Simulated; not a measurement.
# C₂H₅AlS: a spread of methods and bases

How do the results and run time of C₂H₅AlS respond when the settings are drawn wide?

Computed with an electronic-structure code, Gaussian basis. Level: the settings change from run to run.

### Step 1. The molecule

The geometry comes from an earlier relaxation with PBE0-D4 in a triple-zeta def2 set; it is a stationary point, not always the lowest conformer.

SMILES `[CH2]1C[S][AlH]1`, 9 atoms, charge 0, spin multiplicity 1.

Atoms are counted from 1 here; the program's logs count them from 0.

Bond lengths: C1–C2 1.544 Å, C1–Al4 1.952 Å, C1–H5 1.092 Å, C1–H6 1.092 Å, C2–S3 1.864 Å, C2–H7 1.090 Å, C2–H8 1.090 Å, S3–Al4 2.164 Å, Al4–H9 1.583 Å. Angles: C2–C1–Al4 90.7°, C2–C1–H5 112.2°, C2–C1–H6 112.1°, Al4–C1–H5 117.0°, Al4–C1–H6 116.7°, H5–C1–H6 107.4°, C1–C2–S3 108.4°, C1–C2–H7 112.5°, C1–C2–H8 112.5°, S3–C2–H7 107.4°, S3–C2–H8 107.4°, H7–C2–H8 108.4°, C2–S3–Al4 76.4°, C1–Al4–S3 84.5°, C1–Al4–H9 141.6°, S3–Al4–H9 133.9°.

### Step 2. revPBE/def2-mTZVP

This run has charge +1, multiplicity 2, restricted open-shell orbitals, atoms shaken by 0.03 Å, high accuracy.

Input file in.yaml:

```yaml
crystal:
  periodic: [false, false, false]
  atoms:
    - {symbol: C, position_ang: [-0.421642, 0.494079, -0.526187]}
    - {symbol: C, position_ang: [0.728442, -0.621695, -0.570902]}
    - {symbol: S, position_ang: [1.060743, -1.096609, 1.189508]}
    - {symbol: Al, position_ang: [-0.558847, 0.332894, 1.413342]}
    - {symbol: H, position_ang: [-1.322227, 0.181912, -1.058968]}
    - {symbol: H, position_ang: [-0.113304, 1.420396, -0.950815]}
    - {symbol: H, position_ang: [1.614780, -0.203503, -0.936311]}
    - {symbol: H, position_ang: [0.424673, -1.444930, -1.113909]}
    - {symbol: H, position_ang: [-1.328829, 0.945229, 2.643381]}
basis:
  gaussian: {orbitals: def2-mTZVP}
total_charge: 1
magnetization: {spin_polarized: false, initial_magnetization: 1}
hamiltonian: {xc: {name: revPBE}}
accuracy: high
output: {forces: true}
```

On the command line:

```console
$ dft run in.yaml --threads 2 --pin off --events-out ev --progress --plain --max-ram 4352MiB
```

Standard output (excerpt; [...] marks lines left out):

```text
Functional definition: revPBE
  name "revPBE"
  cite "Zhang & Yang, Phys. Rev. Lett. 80, 890 (1998) doi:10.1103/PhysRevLett.80.890"
  cite "Perdew, Burke & Ernzerhof, Phys. Rev. Lett. 77, 3865 (1996) doi:10.1103/PhysRevLett.77.3865"
[...]
2045 factors; integrals over basis functions are off by at most 3.8e-9 eV
[...]
mean field -19575.90412263 eV, -719.4012074824 hartree, gradient 2.0e-8 eV, S^2 0.750000; 7 other end points of the search recorded, 0 dependent functions left out
[...]
reference -19575.90412759 eV, -719.4012076647 hartree; 23, 22 occupied and 74, 75 virtual orbitals, 2045 factors
Total energy: -19575.90412759 eV, -719.4012076647 hartree
Atom 0 at    -0.421642     0.494079    -0.526187 Å, force     1.012227    -1.392112    -0.584883 eV/Å
Atom 1 at     0.728442    -0.621695    -0.570902 Å, force    -2.795508     1.834792     1.670811 eV/Å
Atom 2 at     1.060743    -1.096609     1.189508 Å, force     1.577366    -1.094160     0.176585 eV/Å
Atom 3 at    -0.558847     0.332894     1.413342 Å, force    -1.258435     1.192825     0.791309 eV/Å
Atom 4 at    -1.322227     0.181912    -1.058968 Å, force    -0.382715    -0.178243     0.022447 eV/Å
Atom 5 at    -0.113304     1.420396    -0.950815 Å, force     0.438377     1.165631    -0.192622 eV/Å
Atom 6 at     1.614780    -0.203503    -0.936311 Å, force     1.890725     0.739669    -0.695705 eV/Å
Atom 7 at     0.424673    -1.444930    -1.113909 Å, force    -0.331784    -2.174822    -1.314229 eV/Å
Atom 8 at    -1.328829     0.945229     2.643381 Å, force    -0.150253    -0.093579     0.126287 eV/Å
Dipole moment:    -0.234407     0.159225    -0.129921 e Å
```

Wall time 18 s (2 threads of AMD EPYC 7R13, shared host).

Largest force 3.738 eV/Å.

### Step 3. CAM-B3LYP/pcseg-2

Set apart from the defaults: atoms shaken by 0.15 Å, D3(BJ) with three-body dispersion.

Input file in.yaml:

```yaml
crystal:
  periodic: [false, false, false]
  atoms:
    - {symbol: C, position_ang: [-0.698681, 0.267395, -0.683183]}
    - {symbol: C, position_ang: [0.808343, -0.223998, -0.694281]}
    - {symbol: S, position_ang: [0.899235, -0.900648, 0.966213]}
    - {symbol: Al, position_ang: [-0.366418, 0.320951, 1.336482]}
    - {symbol: H, position_ang: [-1.399022, 0.118797, -1.197539]}
    - {symbol: H, position_ang: [0.231479, 1.394319, -1.021283]}
    - {symbol: H, position_ang: [1.575802, -0.337417, -1.191838]}
    - {symbol: H, position_ang: [0.343024, -1.526361, -1.258877]}
    - {symbol: H, position_ang: [-1.351190, 0.910433, 2.667629]}
basis:
  gaussian: {orbitals: pcseg-2}
hamiltonian: {xc: {name: CAM-B3LYP}, dispersion: d3bjatm}
```

Launched as before.

Standard output (excerpt; [...] marks lines left out):

```text
Functional definition: CAM-B3LYP
  name "CAM-B3LYP"
  cite "Yanai, Tew & Handy, Chem. Phys. Lett. 393, 51 (2004) doi:10.1016/j.cplett.2004.06.011"
  cite "Iikura, Tsuneda, Yanai & Hirao, J. Chem. Phys. 115, 3540 (2001) doi:10.1063/1.1383587"
  cite "Becke, Phys. Rev. A 38, 3098 (1988) doi:10.1103/PhysRevA.38.3098"
  cite "Lee, Yang & Parr, Phys. Rev. B 37, 785 (1988) doi:10.1103/PhysRevB.37.785"
  cite "Vosko, Wilk & Nusair, Can. J. Phys. 58, 1200 (1980) doi:10.1139/p80-159"
[...]
  # Exact exchange under (alpha + beta erf(omega r))/r, Becke's under what is left of 1/r.
[...]
1098 factors; their error is unknown
279 factors; integrals over basis functions are off by at most 2.4e-5 eV
[...]
mean field -19579.74092523 eV, -719.5422073772 hartree, gradient 2.3e-5 eV, S^2 0.000000; 0 other end points of the search recorded, 0 dependent functions left out
reference -19579.74106407 eV, -719.5422124795 hartree; 23, 23 occupied and 175, 175 virtual orbitals, 1098 factors
Total energy: -19579.93853965 eV, -719.5494695730 hartree
```

It took 3.6 s on 2 threads of AMD EPYC 7R13, shared host.

### Step 4. BHLYP/6-31G

Set apart from the defaults: multiplicity 3, density fitting with cc-pVTZ-jkfit, D3(BJ) with three-body dispersion.

Input file in.yaml:

```yaml
crystal:
  periodic: [false, false, false]
  atoms:
    - {symbol: C, position_ang: [-0.438067, 0.461932, -0.538742]}
    - {symbol: C, position_ang: [0.694603, -0.587045, -0.564331]}
    - {symbol: S, position_ang: [1.068309, -1.093312, 1.190542]}
    - {symbol: Al, position_ang: [-0.524883, 0.354690, 1.408126]}
    - {symbol: H, position_ang: [-1.318742, 0.131410, -1.093342]}
    - {symbol: H, position_ang: [-0.123632, 1.417183, -0.964516]}
    - {symbol: H, position_ang: [1.616694, -0.195857, -0.994271]}
    - {symbol: H, position_ang: [0.416083, -1.488062, -1.110833]}
    - {symbol: H, position_ang: [-1.301764, 0.952761, 2.650367]}
basis:
  gaussian: {orbitals: 6-31G, fitting: {mean_field: cc-pVTZ-jkfit}}
magnetization: {spin_polarized: true, initial_magnetization: 2}
hamiltonian: {xc: {name: BHLYP}, dispersion: d3bjatm}
```

Same command.

Standard output:

```text
Functional definition: BHLYP
  name "BHLYP"
  cite "Becke, J. Chem. Phys. 98, 1372 (1993) doi:10.1063/1.464304"
  cite "Becke, Phys. Rev. A 38, 3098 (1988) doi:10.1103/PhysRevA.38.3098"
  cite "Lee, Yang & Parr, Phys. Rev. B 37, 785 (1988) doi:10.1103/PhysRevB.37.785"
  parameter a = 0.5
  exchange = (1 - a)*b88_x + a*exact_x
  correlation = lyp_c
550 factors; integrals over basis functions are off by at most 1.2e-3 eV
mean field evaluation 1: about -19574.5642 eV, gradient 2.7e1 eV
mean field evaluation 2: about -19574.4391 eV, gradient 2.7e1 eV
mean field evaluation 4: about -19578.4400 eV, gradient 1.8e0 eV
mean field evaluation 8: about -19578.3011 eV, gradient 1.9e0 eV
mean field evaluation 16: about -19579.5804 eV, gradient 1.3e-5 eV
mean field -19579.58041808 eV, -719.5363088481 hartree, gradient 1.3e-5 eV, S^2 2.008649; 6 other end points of the search recorded, 0 dependent functions left out
reference -19579.58058725 eV, -719.5363150649 hartree; 24, 22 occupied and 30, 32 virtual orbitals, 550 factors
Total energy: -19579.90002175 eV, -719.5480540663 hartree
```

Wall time 2.8 s (2 threads of AMD EPYC 7R13, shared host).

⟨S²⟩ 2.009.

### Step 5. CAM-B3LYP/aug-cc-pVDZ

Options: coordinates scaled by 0.92, D3(BJ) dispersion.

Input file in.yaml:

```yaml
crystal:
  periodic: [false, false, false]
  atoms:
    - {symbol: C, position_ang: [-0.403022, 0.424977, -0.495643]}
    - {symbol: C, position_ang: [0.639035, -0.540082, -0.519184]}
    - {symbol: S, position_ang: [0.982844, -1.005847, 1.095299]}
    - {symbol: Al, position_ang: [-0.482892, 0.326315, 1.295476]}
    - {symbol: H, position_ang: [-1.213243, 0.120897, -1.005875]}
    - {symbol: H, position_ang: [-0.113741, 1.303808, -0.887354]}
    - {symbol: H, position_ang: [1.487358, -0.180189, -0.914730]}
    - {symbol: H, position_ang: [0.382796, -1.369017, -1.021966]}
    - {symbol: H, position_ang: [-1.197623, 0.876540, 2.438338]}
basis:
  gaussian: {orbitals: aug-cc-pVDZ}
hamiltonian: {xc: {name: CAM-B3LYP}, dispersion: d3bj}
```

The command is unchanged.

Standard output (excerpt; [...] marks lines left out):

```text
Functional definition: CAM-B3LYP
  name "CAM-B3LYP"
  cite "Yanai, Tew & Handy, Chem. Phys. Lett. 393, 51 (2004) doi:10.1016/j.cplett.2004.06.011"
  cite "Iikura, Tsuneda, Yanai & Hirao, J. Chem. Phys. 115, 3540 (2001) doi:10.1063/1.1383587"
  cite "Becke, Phys. Rev. A 38, 3098 (1988) doi:10.1103/PhysRevA.38.3098"
  cite "Lee, Yang & Parr, Phys. Rev. B 37, 785 (1988) doi:10.1103/PhysRevB.37.785"
  cite "Vosko, Wilk & Nusair, Can. J. Phys. 58, 1200 (1980) doi:10.1139/p80-159"
[...]
  # Exact exchange under (alpha + beta erf(omega r))/r, Becke's under what is left of 1/r.
[...]
1469 factors; their error is unknown
673 factors; integrals over basis functions are off by at most 7.7e-6 eV
[...]
mean field -19585.41112539 eV, -719.7505833898 hartree, gradient 4.2e-5 eV, S^2 0.000000; 0 other end points of the search recorded, 0 dependent functions left out
reference -19585.41128937 eV, -719.7505894159 hartree; 23, 23 occupied and 122, 122 virtual orbitals, 1469 factors
Total energy: -19585.59153067 eV, -719.7572131615 hartree
```

It took 3.9 s on 2 threads of AMD EPYC 7R13, shared host.

### Step 6. wB97X-V/ANO-RCC-VTZP

Set apart from the defaults: charge -1, multiplicity 2.

Input file in.yaml:

```yaml
crystal:
  periodic: [false, false, false]
  atoms:
    - {symbol: C, position_ang: [-0.438067, 0.461932, -0.538742]}
    - {symbol: C, position_ang: [0.694603, -0.587045, -0.564331]}
    - {symbol: S, position_ang: [1.068309, -1.093312, 1.190542]}
    - {symbol: Al, position_ang: [-0.524883, 0.354690, 1.408126]}
    - {symbol: H, position_ang: [-1.318742, 0.131410, -1.093342]}
    - {symbol: H, position_ang: [-0.123632, 1.417183, -0.964516]}
    - {symbol: H, position_ang: [1.616694, -0.195857, -0.994271]}
    - {symbol: H, position_ang: [0.416083, -1.488062, -1.110833]}
    - {symbol: H, position_ang: [-1.301764, 0.952761, 2.650367]}
basis:
  gaussian: {orbitals: ANO-RCC-VTZP}
total_charge: -1
magnetization: {spin_polarized: true, initial_magnetization: 1}
hamiltonian: {xc: {name: wB97X-V}}
```

The command is unchanged.

Standard output (excerpt; [...] marks lines left out):

```text
Functional definition: wB97X-V
  name "wB97X-V"
  cite "Mardirossian & Head-Gordon, Phys. Chem. Chem. Phys. 16, 9904 (2014) doi:10.1039/C3CP54374A"
  cite "Becke, J. Chem. Phys. 107, 8554 (1997) doi:10.1063/1.475007"
  cite "Vydrov & Van Voorhis, J. Chem. Phys. 133, 244103 (2010) doi:10.1063/1.3521275"
[...]
      + integral(e_c_pw_opposite_spin*poly(b97_u_opposite, cos0, cos1)) + vv10(b, c)
1439 factors; their error is unknown
371 factors; integrals over basis functions are off by at most 9.8e-6 eV
[...]
mean field -19628.62031447 eV, -721.3384918001 hartree, gradient 2.2e-5 eV, S^2 0.754546; 6 other end points of the search recorded, 0 dependent functions left out
reference -19628.62031469 eV, -721.3384918080 hartree; 24, 23 occupied and 174, 175 virtual orbitals, 1439 factors
Total energy: -19628.62031469 eV, -721.3384918080 hartree
Relativity: scalar
```

It took 1.8 min on 2 threads of AMD EPYC 7R13, shared host; peak memory 1.3 GiB.

⟨S²⟩ 0.755.

### Step 7. revPBE0/aug-cc-pVTZ

This run has high accuracy, the search for lower states set to off.

Edit in.yaml of step 6 so:

```diff
@@ -13,5 +13,6 @@
 basis:
-  gaussian: {orbitals: ANO-RCC-VTZP}
-total_charge: -1
-magnetization: {spin_polarized: true, initial_magnetization: 1}
-hamiltonian: {xc: {name: wB97X-V}}
+  gaussian: {orbitals: aug-cc-pVTZ}
+hamiltonian: {xc: {name: revPBE0}}
+accuracy: high
+scf: {lower_state_search: off}
+output: {forces: true}
```

Launched as before.

Standard output (excerpt; [...] marks lines left out):

```text
Functional definition: revPBE0
  name "revPBE0"
  cite "Zhang & Yang, Phys. Rev. Lett. 80, 890 (1998) doi:10.1103/PhysRevLett.80.890"
  cite "Adamo & Barone, J. Chem. Phys. 110, 6158 (1999) doi:10.1063/1.478522"
  cite "Perdew, Burke & Ernzerhof, Phys. Rev. Lett. 77, 3865 (1996) doi:10.1103/PhysRevLett.77.3865"
[...]
4568 factors; integrals over basis functions are off by at most 3.5e-9 eV
[...]
mean field -19585.91914068 eV, -719.7692526072 hartree, gradient 6.7e-8 eV, S^2 0.000000; 0 other end points of the search recorded, 0 dependent functions left out
[...]
reference -19585.91914692 eV, -719.7692528365 hartree; 23, 23 occupied and 284, 284 virtual orbitals, 4568 factors
Total energy: -19585.91914692 eV, -719.7692528365 hartree
Atom 0 at    -0.438067     0.461932    -0.538742 Å, force    -0.088720     0.092429    -0.103362 eV/Å
Atom 1 at     0.694603    -0.587045    -0.564331 Å, force     0.073738    -0.049197    -0.209949 eV/Å
Atom 2 at     1.068309    -1.093312     1.190542 Å, force     0.176244    -0.177919     0.158867 eV/Å
Atom 3 at    -0.524883     0.354690     1.408126 Å, force    -0.132889     0.111630     0.127522 eV/Å
Atom 4 at    -1.318742     0.131410    -1.093342 Å, force    -0.003428     0.003097    -0.009107 eV/Å
Atom 5 at    -0.123632     1.417183    -0.964516 Å, force    -0.003100     0.003567    -0.009091 eV/Å
Atom 6 at     1.616694    -0.195857    -0.994271 Å, force    -0.001692    -0.008634    -0.001334 eV/Å
Atom 7 at     0.416083    -1.488062    -1.110833 Å, force     0.008897     0.002834    -0.001345 eV/Å
Atom 8 at    -1.301764     0.952761     2.650367 Å, force    -0.029050     0.022193     0.047798 eV/Å
Dipole moment:    -0.238269     0.241348    -0.237002 e Å
Checks for a lower state left out: stability, starts, cluster_reference, orbital_swaps, neighbouring_geometries, increment
```

It took 52 s on 2 threads of AMD EPYC 7R13, shared host; peak memory 2.8 GiB.

Largest force 0.297 eV/Å, dipole 1.99 D.

### Step 8. B97M-V/ANO-RCC-VTZP

This run has finite nuclei.

Edit in.yaml of step 7 so:

```diff
@@ -13,6 +13,3 @@
 basis:
-  gaussian: {orbitals: aug-cc-pVTZ}
-hamiltonian: {xc: {name: revPBE0}}
-accuracy: high
-scf: {lower_state_search: off}
-output: {forces: true}
+  gaussian: {orbitals: ANO-RCC-VTZP, nuclear_model: gaussian}
+hamiltonian: {xc: {name: B97M-V}}
```

Same command.

Standard output (excerpt; [...] marks lines left out):

```text
Functional definition: B97M-V
  name "B97M-V"
  cite "Mardirossian & Head-Gordon, J. Chem. Phys. 142, 074111 (2015) doi:10.1063/1.4907719"
  cite "Becke, J. Chem. Phys. 107, 8554 (1997) doi:10.1063/1.475007"
  cite "Vydrov & Van Voorhis, J. Chem. Phys. 133, 244103 (2010) doi:10.1063/1.3521275"
  # Of w^i u^j: cxij and so on, Table III.
[...]
  gx(w, u) = cx00 + cx01*u + cx02*u^2 + (cx10 + cx11*u)*w
  gss(w, u) = css00 + css02*u^2 + css10*w + (css32*w^3 + css42*w^4)*u^2
  gos(w, u) = cos00 + cos01*u + cos03*u^3 + cos10*w + cos32*w^3*u^2
[...]
      + integral(e_c_pw_mod_opposite_spin*gos(b97_w_opposite, b97_u_opposite)) + vv10(b, c)
1408 factors; their error is unknown
[...]
mean field -19628.03461603 eV, -721.3169677792 hartree, gradient 2.5e-5 eV, S^2 0.000000; 0 other end points of the search recorded, 0 dependent functions left out
reference -19628.03471171 eV, -721.3169712957 hartree; 23, 23 occupied and 175, 175 virtual orbitals, 1408 factors
Total energy: -19628.03471171 eV, -721.3169712957 hartree
Relativity: scalar
```

It took 22 s on 2 threads of AMD EPYC 7R13, shared host.

### Step 9. wPBEh/aug-cc-pVTZ

This run has high accuracy, the search for lower states set to off.

Edit in.yaml of step 8 so:

```diff
@@ -13,3 +13,6 @@
 basis:
-  gaussian: {orbitals: ANO-RCC-VTZP, nuclear_model: gaussian}
-hamiltonian: {xc: {name: B97M-V}}
+  gaussian: {orbitals: aug-cc-pVTZ}
+hamiltonian: {xc: {name: wPBEh}}
+accuracy: high
+scf: {lower_state_search: off}
+output: {forces: true}
```

Same command.

Standard output (excerpt; [...] marks lines left out):

```text
Functional definition: wPBEh
  name "wPBEh"
  cite "Heyd, Scuseria & Ernzerhof, J. Chem. Phys. 118, 8207 (2003) doi:10.1063/1.1564060"
  cite "Krukau, Vydrov, Izmaylov & Scuseria, J. Chem. Phys. 125, 224106 (2006) doi:10.1063/1.2404663"
  cite "Heyd & Scuseria, J. Chem. Phys. 120, 7274 (2004) doi:10.1063/1.1668634"
  cite "Ernzerhof & Perdew, J. Chem. Phys. 109, 3313 (1998) doi:10.1063/1.476928"
  cite "Perdew, Burke & Ernzerhof, Phys. Rev. Lett. 77, 3865 (1996) doi:10.1103/PhysRevLett.77.3865"
  parent pbe
[...]
4568 factors; integrals over basis functions are off by at most 3.5e-9 eV
182 factors; integrals over basis functions are off by at most 2.6e-9 eV
[...]
mean field -19581.41560259 eV, -719.6037506350 hartree, gradient 3.8e-8 eV, S^2 0.000000; 0 other end points of the search recorded, 0 dependent functions left out
[...]
Atom 0 at    -0.438067     0.461932    -0.538742 Å, force    -0.001764     0.008321    -0.065941 eV/Å
Atom 1 at     0.694603    -0.587045    -0.564331 Å, force     0.009101     0.006523    -0.163203 eV/Å
Atom 2 at     1.068309    -1.093312     1.190542 Å, force     0.107997    -0.107871     0.081307 eV/Å
Atom 3 at    -0.524883     0.354690     1.408126 Å, force    -0.105906     0.092393     0.068688 eV/Å
Atom 4 at    -1.318742     0.131410    -1.093342 Å, force     0.026043     0.012445     0.016425 eV/Å
Atom 5 at    -0.123632     1.417183    -0.964516 Å, force    -0.012593    -0.029052     0.012235 eV/Å
Atom 6 at     1.616694    -0.195857    -0.994271 Å, force    -0.031790    -0.018025     0.016620 eV/Å
Atom 7 at     0.416083    -1.488062    -1.110833 Å, force     0.014286     0.031635     0.020073 eV/Å
Atom 8 at    -1.301764     0.952761     2.650367 Å, force    -0.005376     0.003632     0.013795 eV/Å
Dipole moment:    -0.236198     0.239483    -0.237412 e Å
Checks for a lower state left out: stability, starts, cluster_reference, orbital_swaps, neighbouring_geometries, increment
```

It took 68 s on 2 threads of AMD EPYC 7R13, shared host; peak memory 2.9 GiB.

Largest force 0.173 eV/Å, dipole 1.98 D.

### Step 10. LC-wPBE/ANO-RCC-VTZP

This run has atoms shaken by 0.03 Å.

Input file in.yaml:

```yaml
crystal:
  periodic: [false, false, false]
  atoms:
    - {symbol: C, position_ang: [-0.437951, 0.478151, -0.561216]}
    - {symbol: C, position_ang: [0.717772, -0.555797, -0.545262]}
    - {symbol: S, position_ang: [1.087622, -1.062877, 1.201123]}
    - {symbol: Al, position_ang: [-0.528847, 0.322194, 1.435949]}
    - {symbol: H, position_ang: [-1.298081, 0.112849, -1.116957]}
    - {symbol: H, position_ang: [-0.113381, 1.414678, -0.951538]}
    - {symbol: H, position_ang: [1.617568, -0.191913, -1.026248]}
    - {symbol: H, position_ang: [0.383676, -1.490241, -1.130145]}
    - {symbol: H, position_ang: [-1.302411, 0.930549, 2.667638]}
basis:
  gaussian: {orbitals: ANO-RCC-VTZP}
hamiltonian: {xc: {name: LC-wPBE}}
```

Same command.

Standard output (excerpt; [...] marks lines left out):

```text
Functional definition: LC-wPBE
  name "LC-wPBE"
  cite "Vydrov & Scuseria, J. Chem. Phys. 125, 234109 (2006) doi:10.1063/1.2409292"
  cite "Heyd & Scuseria, J. Chem. Phys. 120, 7274 (2004) doi:10.1063/1.1668634"
  cite "Ernzerhof & Perdew, J. Chem. Phys. 109, 3313 (1998) doi:10.1063/1.476928"
  cite "Perdew, Burke & Ernzerhof, Phys. Rev. Lett. 77, 3865 (1996) doi:10.1103/PhysRevLett.77.3865"
  parent pbe
[...]
1408 factors; their error is unknown
521 factors; integrals over basis functions are off by at most 3.1e-5 eV
[...]
mean field -19625.79495179 eV, -721.2346616367 hartree, gradient 8.1e-5 eV, S^2 0.000000; 0 other end points of the search recorded, 0 dependent functions left out
reference -19625.79495180 eV, -721.2346616371 hartree; 23, 23 occupied and 175, 175 virtual orbitals, 1408 factors
Total energy: -19625.79495180 eV, -721.2346616371 hartree
Relativity: scalar
```

Wall time 9.5 s (2 threads of AMD EPYC 7R13, shared host).

### Step 11. All runs side by side

```tsv
level	charge	multiplicity	geometry	functions	energy (eV)	time
revPBE/def2-mTZVP	1	2	shaken	97	-19575.904	18 s
CAM-B3LYP/pcseg-2	0	1	shaken	198	-19579.939	3.6 s
BHLYP/6-31G	0	3	relaxed	54	-19579.900	2.8 s
CAM-B3LYP/aug-cc-pVDZ	0	1	scaled	145	-19585.592	3.9 s
wB97X-V/ANO-RCC-VTZP	-1	2	relaxed	198	-19628.620	1.8 min
revPBE0/aug-cc-pVTZ	0	1	relaxed	307	-19585.919	52 s
B97M-V/ANO-RCC-VTZP	0	1	relaxed	198	-19628.035	22 s
wPBEh/aug-cc-pVTZ	0	1	relaxed	307	-19581.416	68 s
LC-wPBE/ANO-RCC-VTZP	0	1	shaken	198	-19625.795	9.5 s
```

### Step 12. Results

| quantity | value |
| --- | --- |
| runs | 9 |
| quickest | BHLYP/6-31G, 2.8 s |
| slowest | wB97X-V/ANO-RCC-VTZP, 1.8 min |
| spread of total energies, same state and geometry | 46.6 eV |
| dipole, same state and geometry | 1.98 to 1.99 D |

What this shows: Run time spans a factor of 39, from BHLYP/6-31G to wB97X-V/ANO-RCC-VTZP. The jobs differ in tasks and options as well as level. Total energies at one charge and spin differ by 47 eV between levels, so only differences within one level mean anything. Some of these runs are scalar-relativistic and others not, which shifts the totals of all-electron atoms past neon by eV; core potentials, where a basis has them, take the core out of the total altogether. At the PBE0-D4/def2-TZVP geometry and in the same state, runs without warnings or point charges leave forces up to 0.30 eV/Å (revPBE0/aug-cc-pVTZ).
